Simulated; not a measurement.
# BaSO4: a frozen normal mode, part 2 of 2

The task, for BaSO4: trace the energy along mode 1.

DFT PBE, scalar-relativistic, plane waves, PAW.

## (11) Variant: same input

Contents of input.yaml:

```yaml
crystal:
  lattice:
    - [0.0, 3.6956254942, 3.6956254942]
    - [3.6956254942, 0.0, 3.6956254942]
    - [3.6956254942, 3.6956254942, 0.0]
  atoms:
    - { symbol: Ba, position: [0.5, 0.5, 0.5] }
    - { symbol: S, position: [0.0, 0.0, 0.0] }
    - { symbol: O, position: [0.0665112744, 0.1419056721, 0.1419056721] }
    - { symbol: O, position: [0.6496773814, 0.0916427403, 0.0916427403] }
    - { symbol: O, position: [0.1419056721, 0.6496773814, 0.1167742062] }
    - { symbol: O, position: [0.1419056721, 0.1167742062, 0.6496773814] }
basis:
  ecutwfc: 420
kpoints:
  mp_grid: { grid: [6, 6, 6] }
hamiltonian:
  xc: pbe
scf:
  occupations: { method: gaussian, width: 0.05 }
output:
  forces: true
  eigenvalues: true
  stress: true
```

The run is started by

```sh
$ dft run input.yaml --threads 2 --pin off --max-ram 5120MiB --backend cpu --events-out ev --progress --plain --runs-dir out
```

The log of the run, cut to the lines that bear on the results:

```text
Warning: RAYON_NUM_THREADS=2 ignored (pool sized by the plan → 2); use --threads N
[...]
Pseudopotentials: kind: paw
Pseudopotential: Ba, paw, valence charge 10, recommended cutoff 420 eV (normal), Ba.paw
Pseudopotential: S, paw, valence charge 6, recommended cutoff 420 eV (normal), S.paw
Pseudopotential: O, paw, valence charge 6, recommended cutoff 420 eV (normal), O.paw
Functional definition: PBE
[...]
Crystal: 6 atoms, lattice volume = 100.947 Å³
Basis set: ecut = 420 eV, 1989 PW (Γ), exchange–correlation on 72×72×72 points (8 copies of the dense FFT grid, shifted against one another)
Bands: 26, of which v1, the nominal top of the filled ones, is band 20 counted from 1 (19 counted from 0)
Symmetry: 2 space group operations
Space group: Cm (ITA 8), of the structure as read, at distance tolerance 4.7e-5 Å
k-points: 68 of 216 (time reversal used)
[...]
SCF iter   1: F=—  HF=-9124.129815 eV  |F-HF|=—  |Δ(HF+E_count)|=         —  Δρ=1.90e-3  dr2=5.42e-3  ethr=1.77e-3  ⟨swp⟩=9.0  Hψ=11368  notcnv=0
[...]
SCF iter   7: F=-9124.132236 eV  HF=-9124.132236 eV  |F-HF|=5.51e-8  |Δ(HF+E_count)|=   1.78e-7  Δρ=6.95e-6  dr2=2.30e-8  ethr=2.50e-10  ⟨swp⟩=9.9  Hψ=9037  notcnv=0
[...]
SCF converged after 7 iterations
Free energy (F): -9124.132236 eV
[...]
E sigma→0 (E₀):  -9124.132236 eV
Fermi energy:    6.866056 eV
[...]
--- Forces (eV/Å), atoms counted from 1 ---
  atom   1  Ba     0.05813558    -0.00556613    -0.00556613
  atom   2  S      0.29577926    -0.03479055    -0.03479055
  atom   3  O     -0.36669201    -0.49001382    -0.49001382
  atom   4  O     -0.56046340     0.38552945     0.38552945
  atom   5  O      0.28663667    -0.08001572     0.22485070
  atom   6  O      0.28663667     0.22485070    -0.08001572
[...]
--- Stress (GPa, compression-positive) ---
       -1.614503      -0.065590      -0.065590
       -0.065591      -1.459558      -0.855991
       -0.065591      -0.855991      -1.459558
  P = ⅓ Tr σ = -1.5112 GPa (-15.112 kbar)
--- Band table (eV; the first three rows and the last of 68) ---
[... band rows left out ...]
[...]
```

It took 10 s on 2 threads of Arm Neoverse V1, shared host; peak memory 0.42 GiB.

```tsv
run	ending	energy change	pressure (GPa)	gap (eV)	force (eV/Å)	cycles	time
step 10	converged	0	-1.5	4.60	0.78	7	9.4 s
variant	converged	0.0 meV/atom	-1.5	4.60	0.78	7	10 s
```


## (12) x = 0.163 Å

Contents of input.yaml:

```yaml
crystal:
  lattice:
    - [0.0, 3.6956254942, 3.6956254942]
    - [3.6956254942, 0.0, 3.6956254942]
    - [3.6956254942, 3.6956254942, 0.0]
  atoms:
    - { symbol: Ba, position: [0.5, 0.5, 0.5] }
    - { symbol: S, position: [0.0, 0.0, 0.0] }
    - { symbol: O, position: [0.0808721121, 0.1347252533, 0.1347252533] }
    - { symbol: O, position: [0.6496773814, 0.0988231591, 0.0988231591] }
    - { symbol: O, position: [0.1347252533, 0.6496773814, 0.1167742062] }
    - { symbol: O, position: [0.1347252533, 0.1167742062, 0.6496773814] }
basis:
  ecutwfc: 420
kpoints:
  mp_grid: { grid: [6, 6, 6] }
hamiltonian:
  xc: pbe
scf:
  occupations: { method: gaussian, width: 0.05 }
output:
  forces: true
  stress: true
  eigenvalues: true
```

The run is started by

```sh
$ dft run input.yaml --threads 2 --pin off --max-ram 5120MiB --backend cpu --events-out ev --progress --plain --runs-dir out
```

The log of the run, cut to the lines that bear on the results:

```text
[...]
SCF converged after 7 iterations
Free energy (F): -9124.106524 eV
[...]
E sigma→0 (E₀):  -9124.106524 eV
Fermi energy:    6.872599 eV
[...]
--- Forces (eV/Å), atoms counted from 1 ---
  atom   1  Ba     0.02742077    -0.00203993    -0.00203993
  atom   2  S      0.16200790    -0.01352642    -0.01352642
  atom   3  O     -0.12539628    -0.29172976    -0.29172976
  atom   4  O     -0.36123690     0.17098424     0.17098424
  atom   5  O      0.14859726    -0.01039671     0.14670847
  atom   6  O      0.14859726     0.14670847    -0.01039671
[...]
--- Stress (GPa, compression-positive) ---
       -0.848357      -0.025049      -0.025049
       -0.025051      -0.773077      -0.451166
       -0.025051      -0.451166      -0.773077
  P = ⅓ Tr σ = -0.7982 GPa (-7.982 kbar)
--- Band table (eV; the first three rows and the last of 68) ---
  k-point 0: bands = ["-21.1436", "-17.9835", "-13.7496", "-13.7403", "-13.7064", "-6.2440", "-6.2390", "-6.2376", "-4.2432", "-1.1095", "-1.0865", "-1.0751", "1.4523", "1.4582", "2.8908", "2.8987", "2.9027", "4.5232", "4.5715", "4.5804", "9.1493", "10.9748", "10.9774", "10.9963", "12.5291"]
[...]
```

Wall time 9.7 s (2 threads of Arm Neoverse V1, shared host); peak memory 0.42 GiB.

## (13) x = 0.098 Å

Contents of input.yaml:

```yaml
crystal:
  lattice:
    - [0.0, 3.6956254942, 3.6956254942]
    - [3.6956254942, 0.0, 3.6956254942]
    - [3.6956254942, 3.6956254942, 0.0]
  atoms:
    - { symbol: Ba, position: [0.5, 0.5, 0.5] }
    - { symbol: S, position: [0.0, 0.0, 0.0] }
    - { symbol: O, position: [0.0952329497, 0.1275448344, 0.1275448344] }
    - { symbol: O, position: [0.6496773814, 0.106003578, 0.106003578] }
    - { symbol: O, position: [0.1275448344, 0.6496773814, 0.1167742062] }
    - { symbol: O, position: [0.1275448344, 0.1167742062, 0.6496773814] }
basis:
  ecutwfc: 420
kpoints:
  mp_grid: { grid: [6, 6, 6] }
hamiltonian:
  xc: pbe
scf:
  occupations: { method: gaussian, width: 0.05 }
output:
  forces: true
  stress: true
  eigenvalues: true
```

The run is started by

```sh
$ dft run input.yaml --threads 2 --pin off --max-ram 5120MiB --backend cpu --events-out ev --progress --plain --runs-dir out
```

The log of the run, cut to the lines that bear on the results:

```text
Warning: RAYON_NUM_THREADS=2 ignored (pool sized by the plan → 2); use --threads N
[...]
Pseudopotentials: kind: paw
Pseudopotential: Ba, paw, valence charge 10, recommended cutoff 420 eV (normal), Ba.paw
Pseudopotential: S, paw, valence charge 6, recommended cutoff 420 eV (normal), S.paw
Pseudopotential: O, paw, valence charge 6, recommended cutoff 420 eV (normal), O.paw
Functional definition: PBE
[...]
Crystal: 6 atoms, lattice volume = 100.947 Å³
Basis set: ecut = 420 eV, 1989 PW (Γ), exchange–correlation on 72×72×72 points (8 copies of the dense FFT grid, shifted against one another)
Bands: 26, of which v1, the nominal top of the filled ones, is band 20 counted from 1 (19 counted from 0)
Symmetry: 2 space group operations
Space group: Cm (ITA 8), of the structure as read, at distance tolerance 4.7e-5 Å
k-points: 68 of 216 (time reversal used)
[...]
SCF iter   1: F=—  HF=-9124.079817 eV  |F-HF|=—  |Δ(HF+E_count)|=         —  Δρ=1.89e-3  dr2=6.17e-3  ethr=1.77e-3  ⟨swp⟩=10.0  Hψ=11801  notcnv=0
[...]
SCF iter   7: F=-9124.082982 eV  HF=-9124.082982 eV  |F-HF|=3.71e-8  |Δ(HF+E_count)|=   3.49e-9  Δρ=6.43e-6  dr2=2.43e-8  ethr=2.50e-10  ⟨swp⟩=7.6  Hψ=9119  notcnv=0
[...]
SCF converged after 7 iterations
Free energy (F): -9124.082982 eV
[...]
E sigma→0 (E₀):  -9124.082982 eV
Fermi energy:    6.876169 eV
[...]
--- Forces (eV/Å), atoms counted from 1 ---
  atom   1  Ba     0.00931225    -0.00044153    -0.00044153
  atom   2  S      0.06106686    -0.00305366    -0.00305366
  atom   3  O      0.00268044    -0.13070585    -0.13070585
  atom   4  O     -0.18005312     0.03870231     0.03870231
  atom   5  O      0.05347809     0.01989229     0.07560342
  atom   6  O      0.05347809     0.07560342     0.01989229
[...]
--- Stress (GPa, compression-positive) ---
       -0.315165      -0.005602      -0.005602
       -0.005604      -0.289083      -0.166115
       -0.005604      -0.166115      -0.289083
  P = ⅓ Tr σ = -0.2978 GPa (-2.978 kbar)
--- Band table (eV; the first three rows and the last of 68) ---
[... band rows left out ...]
[...]
```

It took 9.8 s on 2 threads of Arm Neoverse V1, shared host; peak memory 0.42 GiB.

## (14) x = 0.033 Å

Contents of input.yaml:

```yaml
crystal:
  lattice:
    - [0.0, 3.6956254942, 3.6956254942]
    - [3.6956254942, 0.0, 3.6956254942]
    - [3.6956254942, 3.6956254942, 0.0]
  atoms:
    - { symbol: Ba, position: [0.5, 0.5, 0.5] }
    - { symbol: S, position: [0.0, 0.0, 0.0] }
    - { symbol: O, position: [0.1095937874, 0.1203644156, 0.1203644156] }
    - { symbol: O, position: [0.6496773814, 0.1131839968, 0.1131839968] }
    - { symbol: O, position: [0.1203644156, 0.6496773814, 0.1167742062] }
    - { symbol: O, position: [0.1203644156, 0.1167742062, 0.6496773814] }
basis:
  ecutwfc: 420
kpoints:
  mp_grid: { grid: [6, 6, 6] }
hamiltonian:
  xc: pbe
scf:
  occupations: { method: gaussian, width: 0.05 }
output:
  forces: true
  stress: true
  eigenvalues: true
  write_density: true
  write_potential: true
  elf: true
  volumetric_format: npy
```

The run is started by

```sh
$ dft run input.yaml --threads 2 --pin off --max-ram 5120MiB --backend cpu --events-out ev --progress --plain --runs-dir out
```

The log of the run, cut to the lines that bear on the results:

```text
Warning: RAYON_NUM_THREADS=2 ignored (pool sized by the plan → 2); use --threads N
[...]
Pseudopotentials: kind: paw
Pseudopotential: Ba, paw, valence charge 10, recommended cutoff 420 eV (normal), Ba.paw
Pseudopotential: S, paw, valence charge 6, recommended cutoff 420 eV (normal), S.paw
Pseudopotential: O, paw, valence charge 6, recommended cutoff 420 eV (normal), O.paw
Functional definition: PBE
[...]
Crystal: 6 atoms, lattice volume = 100.947 Å³
Basis set: ecut = 420 eV, 1989 PW (Γ), exchange–correlation on 72×72×72 points (8 copies of the dense FFT grid, shifted against one another)
Bands: 26, of which v1, the nominal top of the filled ones, is band 20 counted from 1 (19 counted from 0)
Symmetry: 2 space group operations
Space group: Cm (ITA 8), of the structure as read, at distance tolerance 4.7e-5 Å
k-points: 68 of 216 (time reversal used)
[...]
SCF iter   1: F=—  HF=-9124.066137 eV  |F-HF|=—  |Δ(HF+E_count)|=         —  Δρ=1.89e-3  dr2=6.36e-3  ethr=1.77e-3  ⟨swp⟩=10.0  Hψ=11811  notcnv=0
[...]
SCF iter   6: F=-9124.069203 eV  HF=-9124.069203 eV  |F-HF|=8.90e-8  |Δ(HF+E_count)|=   1.20e-6  Δρ=8.64e-6  dr2=4.26e-8  ethr=2.50e-10  ⟨swp⟩=15.1  Hψ=16100  notcnv=0
[...]
SCF converged after 6 iterations
Free energy (F): -9124.069203 eV
[...]
E sigma→0 (E₀):  -9124.069203 eV
Fermi energy:    6.877980 eV
[...]
--- Forces (eV/Å), atoms counted from 1 ---
  atom   1  Ba     0.00100725    -0.00001648    -0.00001648
  atom   2  S      0.00696639    -0.00009663    -0.00009663
  atom   3  O      0.02513019    -0.02549278    -0.02549278
  atom   4  O     -0.04297045    -0.00853361    -0.00853361
  atom   5  O      0.00494221     0.01498803     0.01916793
  atom   6  O      0.00494221     0.01916793     0.01498803
[...]
--- Stress (GPa, compression-positive) ---
       -0.041528      -0.000157      -0.000157
       -0.000158      -0.038700      -0.018601
       -0.000158      -0.018601      -0.038700
  P = ⅓ Tr σ = -0.0396 GPa (-0.396 kbar)
--- Band table (eV; the first three rows and the last of 68) ---
[... band rows left out ...]
[...]
```

It took 13 s on 2 threads of Arm Neoverse V1, shared host; peak memory 0.43 GiB.

Axes a, b and c in the maps are those of this run's conventional cell (a, b, c = 9.052, 5.226, 5.226 Å).

Density in a lattice plane of the grid's cell (edges 9.05 and 5.23 Å, at 0.000 of the third edge), which holds Ba and S and O.

Ten even steps from ' ' (0.00 e/Å³) to '@' (7.00 e/Å³):
```
..::++@@**..                                ....
..--@@##::                                  ....
..::--..                                        
                        ........                
                      ..........                
      ......        ....  ....                  
    ::##**::      ..........                    
  ::%%@@==        ........                      
  --++--..                                      
..::::..                                        
........                                      ..
  ..::----..                                ....
```
Columns run along the first of these edges and rows up along the second, over one cell in 24 and 12 even steps from the bottom left corner. Atoms in the plane (fractional): Ba at (0.50, 0.50), S at (0.00, 0.00), O at (0.12, 0.35), O at (0.11, 0.88).

ELF in the same plane.

Values, 6 rows by 12 columns:
```
0.68 0.50 0.81 0.04 0.01 0.02 0.02 0.49 0.28 0.03 0.14 0.45
0.69 0.61 0.02 0.03 0.01 0.23 0.88 0.87 0.62 0.03 0.08 0.13
0.02 0.56 0.83 0.68 0.12 0.84 0.04 0.85 0.30 0.01 0.01 0.05
0.62 0.58 0.77 0.22 0.61 0.86 0.88 0.48 0.01 0.00 0.00 0.03
0.65 0.78 0.17 0.12 0.10 0.22 0.02 0.01 0.00 0.00 0.01 0.11
0.02 0.77 0.82 0.62 0.01 0.02 0.03 0.01 0.00 0.01 0.09 0.44
```
Columns run along the first of these edges and rows up along the second, over one cell in 12 and 6 even steps from the bottom left corner. Atoms in the plane (fractional): Ba at (0.50, 0.50), S at (0.00, 0.00), O at (0.12, 0.35), O at (0.11, 0.88).

Both are smooth fields of the valence electrons: close to the nuclei they are not physical.

Maxima of ELF outside the ion cores: 0.87 beside O, off the lines to its neighbours, 0.6 Å from O; 0.84 on the O–S line, 0.7 Å from O.

## (15) All points together

Collected from the runs (energy zero: the undisturbed cell):

```tsv
x (Å)	ΔE (meV/cell)	force along the mode (eV/Å)	pressure (GPa)	gap on the mesh (eV)
-0.260	-75.3	-0.276	-1.9	4.63
-0.130	-26.5	-0.367	-0.5	4.53
0.000	0.0	0.000	0.0	4.49
0.033	-1.8	0.111	0.0	4.49
0.065	-7.1	0.215	-0.1	4.50
0.098	-15.6	0.302	-0.3	4.51
0.163	-39.1	0.402	-0.8	4.55
0.195	-52.3	0.402	-1.1	4.58
0.228	-64.9	0.362	-1.5	4.60
```

Not run, since symmetry makes them alike: 0.260 repeats -0.260, -0.195 repeats 0.195, 0.130 repeats -0.130, -0.065 repeats 0.065. Energy, pressure and gap are the same there.

## (16) Results

This closing draws on all 2 parts.

```
                                                                                                             quantity                                                          value
                                                                                      harmonic wavenumber of the mode                                                      149i cm⁻¹
                                                                   the same from the force at an amplitude of 0.033 Å                                                      148i cm⁻¹
                                                                                                 lowest sampled point                 75.3 meV/cell below the start, at x = -0.260 Å
                                                step 5, run with ecutwfc 350 eV, preconditioner none (against step 4)  +57.0 meV/atom; the largest force goes from 1.00 to 1.03 eV/Å
step 9, run with mp_grid.grid [9, 9, 9], mp_grid.shift [0.5, 0.5, 0.5], scf.algorithm density_mixing (against step 8)    0.0 meV/atom; the gap on the mesh goes from 4.50 to 4.55 eV
                                                                       step 11, run with same input (against step 10)                                                   0.0 meV/atom
```

The force at the smallest amplitude gives 148i cm⁻¹ against 149i cm⁻¹ from the phonon run, so the curve is close to a parabola there. As the imaginary wavenumber says, the energy falls along the mode, by 75.3 meV/cell at x = -0.260 Å, the end of the range, so the minimum lies farther out. Cell and other modes are frozen, so the relaxed gain would be larger. The gap on the mesh stays between 4.49 and 4.63 eV.
